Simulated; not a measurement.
# GePt3: symmetry broken, then relaxed, part 3 of 4

Aim: for GePt3, relax the cell and break the symmetry and see whether a relaxation comes back.

DFT PBE, scalar-relativistic, plane waves, PAW. Earlier steps stand in the parts before.

### 4 The undisturbed cell

File input.yaml:

```yaml
crystal:
  lattice:
    - [3.979049974, -3.9720064195, 0.0585158871]
    - [3.979049974, 3.9720064195, 0.0585158871]
    - [-3.911193792, 0.0, 3.918432703]
  atoms:
    - { symbol: Ge, position: [0.2723081257, 0.2723081257, 0.497484667] }
    - { symbol: Ge, position: [0.7276918743, 0.7276918743, 0.502515333] }
    - { symbol: Pt, position: [0.2667595211, 0.7332404789, 0.5] }
    - { symbol: Pt, position: [0.7332404789, 0.2667595211, 0.5] }
    - { symbol: Pt, position: [0.7214531197, 0.7214531197, 0.0505476233] }
    - { symbol: Pt, position: [0.2785468803, 0.2785468803, 0.9494523767] }
    - { symbol: Pt, position: [0.8022141951, 0.1977858049, 0.0] }
    - { symbol: Pt, position: [0.1977858049, 0.8022141951, 0.0] }
basis:
  ecutwfc: 420
kpoints:
  mp_grid: { grid: [8, 8, 8] }
hamiltonian:
  xc: pbe
scf:
  occupations: { method: gaussian, width: 0.15 }
output:
  forces: true
  stress: true
  eigenvalues: true
  write_density: true
  write_potential: true
  elf: true
  volumetric_format: npy
```

Started as:

```console
$ dft run input.yaml --threads 2 --pin off --max-ram 5120MiB --backend cpu --events-out ev --progress --plain --runs-dir out
```

The log of the run:

```text
Warning: RAYON_NUM_THREADS=2 ignored (pool sized by the plan → 2); use --threads N
Engine: dft, x86_64-unknown-linux-gnu
Pseudopotentials: kind: paw
Pseudopotential: Ge, paw, valence charge 14, recommended cutoff 420 eV (normal), Ge.paw
Pseudopotential: Pt, paw, valence charge 18, recommended cutoff 420 eV (normal), Pt.paw
Functional definition: PBE
  parameter kappa = 0.804
  parameter beta = 0.06672455060314922
  exchange = pbe_x(kappa = kappa, mu = beta*pi^2/3)
  correlation = pbe_c(beta = beta)
Crystal: 8 atoms, lattice volume = 125.678 Å³
Basis set: ecut = 420 eV, 2473 PW (Γ), exchange–correlation on 80×80×80 points (8 copies of the dense FFT grid, shifted against one another)
Bands: 82, of which v1, the nominal top of the filled ones, is band 68 counted from 1 (67 counted from 0)
Symmetry: 4 space group operations
Space group: C2/m (ITA 12), of the structure as read, at distance tolerance 5.0e-5 Å
k-points: 150 of 512
Non-local potential: Ge, projectors of the file, l = 0: 2, l = 1: 2, l = 2: 3, l = 3: 1
Non-local potential: Pt, projectors of the file, l = 0: 3, l = 1: 2, l = 2: 2, l = 3: 1
PAW form: soft (Blöchl's): semilocal exchange-correlation on the pseudo side does not see the compensation charge
PAW one-centre angular grid: Ge, 590 points (default); XC on 64 Gauss nodes
PAW one-centre angular grid: Pt, 590 points (default); XC on 64 Gauss nodes
Initial density: superposition of atomic densities (neutral atoms: chi_scale 0, normalization atom), corrected by the library's trained network
Initial wavefunctions: pseudopotential atomic-orbital guess
Functional: x = pbe(κ = 0.804, μ = 0.2195149727645171), c = pbe(β = 0.06672455060314922)
SCF iter   1: F=—  HF=-83730.601813 eV  |F-HF|=—  |Δ(HF+E_count)|=         —  Δρ=5.01e-3  dr2=1.01e-2  ethr=1.77e-3  ⟨swp⟩=5.0  Hψ=40419  notcnv=0  defer=224
preconditioner: auto → Kerker (q_TF=auto, 2.764 Å⁻¹)  [metal: Δε(μ)=0.010 eV  Ē_g=13.365 eV  σ=0.150 eV  W_gap=0.04  n_scr=54 (ndim 8)  ℏωp=31.1 eV  f_vac=0.000  D(μ)=1.82/eV (n_scr^D=14)]
SCF iter   2: F=—  HF=-83730.609416 eV  |F-HF|=—  |Δ(HF+E_count)|=   7.60e-3  Δρ=2.88e-3  dr2=3.56e-3  ethr=7.46e-6  ⟨swp⟩=2.0  Hψ=17420  notcnv=0  defer=224
SCF iter   3: F=—  HF=-83730.611169 eV  |F-HF|=—  |Δ(HF+E_count)|=   1.75e-3  Δρ=3.47e-4  dr2=1.91e-4  ethr=2.62e-6  ⟨swp⟩=2.2  Hψ=17138  notcnv=0  defer=224
SCF iter   4: F=—  HF=-83730.611128 eV  |F-HF|=—  |Δ(HF+E_count)|=   4.07e-5  Δρ=1.63e-4  dr2=4.70e-5  ethr=1.40e-7  ⟨swp⟩=2.0  Hψ=14245  notcnv=0  defer=224
SCF iter   5: F=—  HF=-83730.611124 eV  |F-HF|=—  |Δ(HF+E_count)|=   4.08e-6  Δρ=4.91e-5  dr2=5.96e-6  ethr=3.45e-8  ⟨swp⟩=2.1  Hψ=16276  notcnv=0  defer=224
SCF iter   6: F=—  HF=-83730.611122 eV  |F-HF|=—  |Δ(HF+E_count)|=   1.58e-6  Δρ=1.59e-5  dr2=4.79e-7  ethr=4.38e-9  ⟨swp⟩=2.0  Hψ=17152  notcnv=0  defer=224
SCF iter   7: F=-83730.611122 eV  HF=-83730.611122 eV  |F-HF|=4.35e-9  |Δ(HF+E_count)|=   8.32e-8  Δρ=3.34e-6  dr2=1.43e-8  ethr=7.35e-11  ⟨swp⟩=11.5  Hψ=77397  notcnv=0
SCF 1 converged in 7 iterations: F = -83730.611122 eV  dr2 = 1.43e-8
SCF converged after 7 iterations
Free energy (F): -83730.611122 eV
Harris-Foulkes:  -83730.611122 eV  (|F-HF|=4.35e-9)
Internal energy: -83730.590519 eV  (E = F + TS)
E sigma→0 (E₀):  -83730.600821 eV
Entropy (-TS):   -0.020603 eV (-2.575 meV/atom)
Fermi energy:    20.283589 eV
--- Per-component energies (eV) ---
  E_band       = -1089.090728
  E_kinetic    = 4053.784062
  E_local      = -13313.738415  (includes V_loc(G=0)·N_el)
  E_nonlocal   = 2038.962865
  E_hartree    = 5220.443571
  E_xc         = -1723.122655
  E_vxc        = -1948.211536  (∫ρ·V_xc dr)
  E_paw        = -60766.849368  (= ΣΔE_a)
  E_vpaw       = -2360.771150  (= ΣTr[D̂ρ^β])
  E_aug_tail   = 0.001846  (compensation charges beyond the density's cutoff)
  E_ewald      = -19240.072426
  E_smearing   = -0.020603  (= −TS)
  E_closure    = 0.000000  (closes the sum)
  Σ components = -83730.611122   (vs F -83730.611122, Δ=0.00e0)
--- Forces (eV/Å), atoms counted from 1 ---
  atom   1  Ge     0.00069898     0.00000000     0.00115147
  atom   2  Ge    -0.00069898    -0.00000000    -0.00115147
  atom   3  Pt     0.00000000     0.00166766     0.00000000
  atom   4  Pt    -0.00000000    -0.00166766     0.00000000
  atom   5  Pt     0.00181072     0.00000000     0.00254854
  atom   6  Pt    -0.00181072    -0.00000000    -0.00254854
  atom   7  Pt     0.00000000    -0.00302588    -0.00000000
  atom   8  Pt    -0.00000000     0.00302588     0.00000000
  max |Σ_I F_I| component: 4.34e-19 eV/Å
--- Stress (GPa, compression-positive) ---
        0.002896       0.000000      -0.019968
        0.000000      -0.012696       0.000000
       -0.019967       0.000000      -0.011812
  P = ⅓ Tr σ = -0.0072 GPa (-0.072 kbar)
--- Band table (eV; the first three rows and the last of 150) ---
  k-point 0: bands = ["-78.1260", "-78.1196", "-78.1030", "-78.1015", "-78.0997", "-78.0936", "-32.5293", "-32.5286", "-32.5208", "-32.4745", "-32.4666", "-32.4481", "-32.4378", "-32.4238", "-32.3438", "-32.3277", "-32.3198", "-32.3052", "-32.2442", "-32.2289", "-32.2055", "-32.2040", "-32.2038", "-32.1885", "-4.8938", "-4.8903", "-4.8852", "-4.8750", "-4.8712", "-4.8687", "-4.8687", "-4.8652", "-4.8619", "-4.8543", "8.1157", "10.1212", "13.4818", "14.2319", "14.2654", "14.3921", "14.6227", "14.6720", "14.9287", "14.9424", "15.5883", "15.9582", "16.0656", "16.4894", "16.6134", "16.8095", "16.8905", "17.0182", "17.4773", "17.4943", "17.6535", "17.6606", "17.7020", "17.7130", "17.7649", "18.1241", "18.4712", "18.7042", "18.7113", "18.9438", "19.2948", "19.6055", "19.8554", "20.2845", "20.3664", "20.4325", "20.7075", "21.1678", "21.5945", "21.6393", "23.8233", "24.0925", "24.1503", "26.1912", "26.6318", "28.2999", "29.0270", "29.3772"]
  k-point 1: bands = ["-78.1255", "-78.1196", "-78.1029", "-78.1015", "-78.0997", "-78.0941", "-32.5258", "-32.5229", "-32.5148", "-32.4658", "-32.4640", "-32.4408", "-32.4372", "-32.4181", "-32.3479", "-32.3347", "-32.3198", "-32.3098", "-32.2478", "-32.2344", "-32.2093", "-32.2067", "-32.2048", "-32.1972", "-4.8935", "-4.8903", "-4.8846", "-4.8747", "-4.8706", "-4.8685", "-4.8680", "-4.8650", "-4.8611", "-4.8547", "8.2751", "10.1509", "13.5280", "14.1446", "14.2483", "14.4052", "14.5931", "14.8156", "14.9126", "14.9348", "15.5956", "15.9179", "16.0532", "16.0866", "16.5654", "16.6209", "16.7537", "16.9847", "17.2341", "17.3721", "17.3987", "17.5357", "17.5791", "17.8587", "17.9243", "18.3515", "18.5093", "18.7413", "18.9819", "19.1009", "19.2156", "19.4966", "19.5510", "20.1219", "20.1761", "20.7535", "21.0552", "21.1913", "21.4003", "22.1252", "24.1897", "24.2669", "24.8765", "26.4669", "26.6124", "28.3609", "28.8786", "29.3920"]
  k-point 2: bands = ["-78.1242", "-78.1195", "-78.1028", "-78.1015", "-78.0996", "-78.0956", "-32.5147", "-32.5101", "-32.4978", "-32.4588", "-32.4428", "-32.4342", "-32.4199", "-32.4010", "-32.3607", "-32.3523", "-32.3231", "-32.3215", "-32.2625", "-32.2436", "-32.2298", "-32.2140", "-32.2135", "-32.2043", "-4.8929", "-4.8904", "-4.8834", "-4.8740", "-4.8696", "-4.8679", "-4.8663", "-4.8646", "-4.8594", "-4.8557", "8.7271", "10.2354", "13.3183", "13.9460", "14.0576", "14.6022", "14.6224", "14.7430", "14.9902", "15.2322", "15.3473", "15.6565", "16.0660", "16.0665", "16.3526", "16.5624", "16.6846", "16.8208", "16.8727", "17.0187", "17.0894", "17.3990", "17.4732", "17.9037", "17.9633", "18.2923", "18.4055", "18.5869", "18.7072", "18.9761", "19.2255", "19.3073", "19.3697", "20.2675", "20.3410", "20.5729", "21.6839", "21.9179", "22.1597", "22.6454", "24.8889", "24.9282", "26.5730", "26.5957", "26.8977", "28.1204", "28.3203", "29.2028"]
  k-point 149: bands = ["-78.1204", "-78.1195", "-78.1082", "-78.1016", "-78.1005", "-78.0932", "-32.5257", "-32.4974", "-32.4575", "-32.4569", "-32.4210", "-32.4117", "-32.3983", "-32.3711", "-32.3707", "-32.3532", "-32.3360", "-32.3195", "-32.2928", "-32.2863", "-32.2495", "-32.2434", "-32.2261", "-32.1908", "-4.8889", "-4.8882", "-4.8775", "-4.8774", "-4.8683", "-4.8680", "-4.8669", "-4.8642", "-4.8575", "-4.8538", "9.7651", "10.3564", "12.3466", "13.3628", "13.5391", "14.4691", "14.5438", "14.6141", "14.8424", "15.3331", "15.6303", "15.9042", "15.9450", "16.1932", "16.2482", "16.4895", "16.6945", "16.7451", "16.8710", "16.9410", "17.0458", "17.2660", "17.4550", "17.4652", "17.5941", "18.0464", "18.1071", "18.2609", "18.5148", "18.7312", "19.0243", "19.4470", "19.4701", "20.2870", "20.8993", "21.0269", "21.9280", "23.3708", "24.1476", "24.9695", "25.4325", "25.8034", "26.4189", "26.4581", "27.2522", "27.4789", "27.6350", "28.0484"]
```

Run time: 34 s. Hardware: 2 threads of Intel Xeon Platinum 8488C (Sapphire Rapids), shared host; peak memory 1.2 GiB.

The maps below are laid out on this run's own conventional cell (a, b, c = 7.955, 7.944, 5.536 Å).

Density in a lattice plane of the grid's cell (edges 7.96 and 5.54 Å, at 0.000 of the third edge), which holds Ge and Pt.

Values in e/Å³, 8 rows by 12 columns:
```
 0.20  0.31  1.12  0.79  0.55  0.64  0.35  0.56 12.80  3.52  0.30  0.20
 0.17  0.19  0.32  1.07  5.45  2.45  0.39  0.52  0.54  0.23  0.21  0.23
 0.14  0.16  1.18  9.87  8.81  0.86  0.22  0.20  0.19  0.47  1.20  0.46
 0.11  0.36  4.57  7.54  1.06  0.18  0.15  0.18  1.06  7.54  4.57  0.36
 0.14  0.46  1.20  0.47  0.19  0.20  0.22  0.86  8.81  9.87  1.18  0.16
 0.17  0.23  0.21  0.23  0.54  0.52  0.39  2.45  5.45  1.07  0.32  0.19
 0.20  0.20  0.30  3.52 12.80  0.56  0.35  0.64  0.55  0.79  1.12  0.31
 0.22  0.27  1.46 37.25  1.41  0.27  0.22  0.27  1.41 37.25  1.46  0.27
```
Columns run along the first of these edges and rows up along the second, over one cell in 12 and 8 even steps from the bottom left corner. Atoms in the plane (fractional): Ge at (0.27, 0.05), Ge at (0.73, 0.95), Pt at (0.72, 0.39), Pt at (0.28, 0.61).

ELF in the same plane.

Values, 8 rows by 12 columns:
```
0.21 0.33 0.29 0.40 0.39 0.30 0.29 0.34 0.04 0.17 0.32 0.19
0.18 0.26 0.42 0.39 0.62 0.52 0.36 0.32 0.31 0.26 0.20 0.21
0.14 0.19 0.38 0.67 0.66 0.34 0.26 0.24 0.19 0.23 0.39 0.27
0.11 0.25 0.61 0.66 0.35 0.17 0.13 0.17 0.35 0.66 0.61 0.25
0.14 0.27 0.39 0.23 0.19 0.24 0.26 0.34 0.66 0.67 0.38 0.19
0.18 0.21 0.20 0.26 0.31 0.32 0.36 0.52 0.62 0.39 0.42 0.26
0.21 0.19 0.32 0.17 0.04 0.34 0.29 0.30 0.39 0.40 0.29 0.33
0.18 0.31 0.27 0.03 0.28 0.31 0.17 0.31 0.28 0.03 0.27 0.31
```
Columns run along the first of these edges and rows up along the second, over one cell in 12 and 8 even steps from the bottom left corner. Atoms in the plane (fractional): Ge at (0.27, 0.05), Ge at (0.73, 0.95), Pt at (0.72, 0.39), Pt at (0.28, 0.61).

Both are smooth fields of the valence electrons: close to the nuclei they are not physical.

The highest ELF values outside the cores: 0.48 on the Ge–Pt line, 1.1 Å from Ge.

Reference values: F = -83730.6111 eV; pressure -0.01 GPa; largest force 0.003 eV/Å; gap on the mesh none (metal).

### 5 The disturbance

All atoms moved at random, sigma 0.02 Å a component, cell strained at random, sigma 0.03. Displacements in the unstrained cell, with the mean shift removed:

| atom | ux (Å) | uy (Å) | uz (Å) |
| --- | --- | --- | --- |
| Ge1 | -0.009 | 0.001 | 0.004 |
| Ge2 | -0.010 | 0.007 | -0.016 |
| Pt3 | -0.019 | -0.011 | -0.001 |
| Pt4 | -0.011 | 0.022 | 0.042 |
| Pt5 | 0.028 | -0.016 | -0.008 |
| Pt6 | 0.027 | 0.016 | 0.022 |
| Pt7 | 0.005 | -0.005 | -0.026 |
| Pt8 | -0.010 | -0.014 | -0.017 |

Strain (xx, yy, zz, yz, xz, xy; engineering shear): (0.0348, -0.0169, -0.0185, 0.0521, 0.0160, 0.0610).

(Part 3 of 4 ends here.)
